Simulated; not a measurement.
# CrPbI: what a guessed cell relaxes into

Aim: relax a trial structure of CrPbI and see where it ends.

Computed with an electronic-structure code (DFT PBE, scalar-relativistic, plane waves, PAW, unless a step's input says otherwise).

### Step 1. Starting point

Symmetry: P3m1, No. 156, trigonal system. The conventional cell has a = 4.533 Å, b = 4.533 Å, c = 18.000 Å, α = 90.00°, β = 90.00°, γ = 120.00°. Cr (site symmetry 3m) is surrounded by 3 I at 2.71 Å and 1 Pb at 2.83 Å. Pb (site symmetry 3m) has 1 Cr at 2.83 Å as nearest neighbours. I (site symmetry 3m) is surrounded by 3 Cr at 2.71 Å.

As a file:

```cif
data_structure
_symmetry_space_group_name_H-M 'P3m1'
_symmetry_Int_Tables_number 156
_cell_length_a 4.5332
_cell_length_b 4.5332
_cell_length_c 18.0000
_cell_angle_alpha 90.000
_cell_angle_beta 90.000
_cell_angle_gamma 120.000
_cell_volume 320.35
loop_
_atom_site_label
_atom_site_type_symbol
_atom_site_symmetry_multiplicity
_atom_site_Wyckoff_symbol
_atom_site_fract_x
_atom_site_fract_y
_atom_site_fract_z
_atom_site_occupancy
Cr1 Cr 1 b 0.33333 0.66667 0.44047 1
Pb1 Pb 1 b 0.33333 0.66667 0.59755 1
I1 I 1 c 0.66667 0.33333 0.40245 1
```

A structure generator made this guess: Janus sheet modelled on a layer of MnS2, with Cr on the Mn sites and I on the S sites. The dimensions are guesses.

It is a sheet, periodic along a and b, with vacuum along c; volumes and pressures of the box carry no meaning, and space groups named for it are those of the box.

### Step 2. The guess as it stands, on a coarse mesh

input.yaml

```yaml
crystal:
  lattice:
    - [4.53323008, 0.0, 0.0]
    - [-2.26661504, 3.92589269, 0.0]
    - [0.0, 0.0, 18.0]
  atoms:
    - { symbol: Cr, position: [0.33333333, 0.66666667, 0.44046749], spin: 3.0 }
    - { symbol: Pb, position: [0.33333333, 0.66666667, 0.59754957] }
    - { symbol: I, position: [0.66666667, 0.33333333, 0.40245043] }
  periodic: [true, true, false]
basis:
  ecutwfc: 420
kpoints:
  mp_grid: { grid: [6, 6, 1] }
hamiltonian:
  xc: pbe
scf:
  occupations: { method: gaussian, width: 0.1 }
  lower_state_search: "off"
output:
  forces: true
  stress: true
  eigenvalues: true
  populations: true
magnetization:
  spin_polarized: true
```

Launch:

```sh
$ dft run input.yaml --threads 1 --pin off --max-ram 2560MiB --backend cpu --events-out ev --progress --plain --runs-dir out
```

Standard output, cut to the lines that bear on the results:

```text
[...]
SCF converged after 14 iterations
Magnetization: 3.2994 μB (24.1497 up, 20.8503 down)
Absolute magnetization: 5.1615 μB (∫|ρ↑−ρ↓|, with the PAW one-centre terms)
Spin contamination: 0.8503 ħ² per cell (⟨S²⟩ above its minimum at these occupations)
Per-site moments (μB) at R_I (Å): [(3.6750318747518715, 1.1159123790012635), (-0.22883260854466775, 1.1663344439999999), (-0.04837510692503467, 1.1159123790012635)]
Free energy (F): -22794.963211 eV
[...]
E sigma→0 (E₀):  -22794.956384 eV
Entropy (-TS):   -0.013655 eV (-4.552 meV/atom)
Fermi energy:    -4.084809 eV
[...]
--- Forces (eV/Å), atoms counted from 1 ---
  atom   1  Cr     0.00000000    -0.00000000     0.24029960
  atom   2  Pb    -0.00000000     0.00000000    -0.07607575
  atom   3  I      0.00000000     0.00000000    -0.16420098
[...]
--- 2D stress c σ (N/m, compression-positive) ---
       -0.652449       0.000000       0.000000
        0.000000      -0.652449       0.000000
        0.000000       0.000000       0.000000
  P = ½ c Tr σ = -0.6524 N/m
--- Band table (eV; the first three rows and the last of 14) ---
[...]
  ° read free of the cell's end (the report's vacuum.weakly_bound_levels)
--- Löwdin populations: 3 sites ---
  site symbol       q [e]    m [muB]
     0     Cr     13.5397     4.2174
     1     Pb     14.0850    -0.9613
     2      I     17.2195    -0.0271
  spilling = 0.003460 (of n_electrons = 45.000000)
```

Wall time 46 s (1 thread of Intel Xeon at 2.70GHz, shared host); peak memory 0.78 GiB.

Per atom:

```csv
atom,moment in the atom's sphere (μB),Löwdin electrons
Cr1,3.68,13.54
Pb2,-0.23,14.09
I3,-0.05,17.22
```

The Löwdin counts miss 0.16 of the 45 electrons, which the atomic orbitals do not span, so they are no charges.

Read-out: largest force 0.24 eV/Å, gap on this mesh none (metal). A guess like this is first relaxed loosely on the coarse mesh.

(Continued in part 2 of 4.)
